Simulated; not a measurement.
The system is YbGe2Ru2.

```
CELL_PARAMETERS angstrom
-2.10150 2.10150 4.88150
2.10150 -2.10150 4.88150
2.10150 2.10150 -4.88150
ATOMIC_POSITIONS crystal
Yb 0.00000 0.00000 0.00000
Ru 0.25000 0.75000 0.50000
Ru 0.75000 0.25000 0.50000
Ge 0.62500 0.62500 0.00000
Ge 0.37500 0.37500 0.00000
```

```yaml
Program: an electronic-structure code
Task: relaxation of cell and atoms
Functional: r2SCAN
Potentials_or_basis: built-in PAW
Cutoff: "500 eV (not typed: the program's choice for these potentials)"
k_mesh: 9 × 9 × 9
Occupations: fermi-dirac, width 0.05 eV
Spin: collinear spin, ferromagnetic start
Starting_moments: "[1.0, 1.0, 1.0, 0.0, 0.0] μB"
```

At the start: volume 17.25 Å³/atom.

Q: Where does the relaxation end?

A: It ends after 5 steps and the volume is 17.71 Å³/atom (+2.7 %); space group I4/mmm (No. 139, to 0.05 Å); moment 0.25 μB per cell.

Step by step:
```csv
step,energy change (eV),largest force (eV/Å),volume (Å³)
1,0.0000,0.9047,86.23
2,-0.0583,0.3589,88.39
3,-0.0663,0.0424,88.36
4,-0.0665,0.0031,88.53
5,-0.0676,0.0031,88.53
```

Final structure:
```xyz
5
Lattice="-2.1177 2.1177 4.9351 2.1177 -2.1177 4.9351 2.1177 2.1177 -4.9351" Properties=species:S:1:pos:R:3 pbc="T T T"
Yb    0.0000    0.0000    0.0000
Ru    2.1177    0.0000    2.4676
Ru    0.0000    2.1177    2.4676
Ge    0.0000    0.0000    6.2318
Ge    0.0000    0.0000    3.6384
```

Caveat: the magnetic or orbital state may not be the lowest; the plane-wave basis is chosen anew once the cell has moved, so the energies of steps on either side of that aren't comparable; without U or exact exchange the f levels are misplaced, which can close gaps and shift moments and volumes; the PAW data sets come from PBE, with cores solved anew for the run's functional, which leaves a small shift of forces and pressure; the starting moments weren't kept.

The r2SCAN cell relaxation behind this (5 atoms in its input) needed 3.4 min of wall time on 2 threads of Intel Xeon 6975P-C (Granite Rapids), with a peak memory of 1.3 GiB. Command: `dft run input.yaml --threads 2 --pin off --max-ram 5632MiB --backend cpu --events-out ev --progress --plain --runs-dir out`. The host was shared, so the time is rough. The program was a development build.
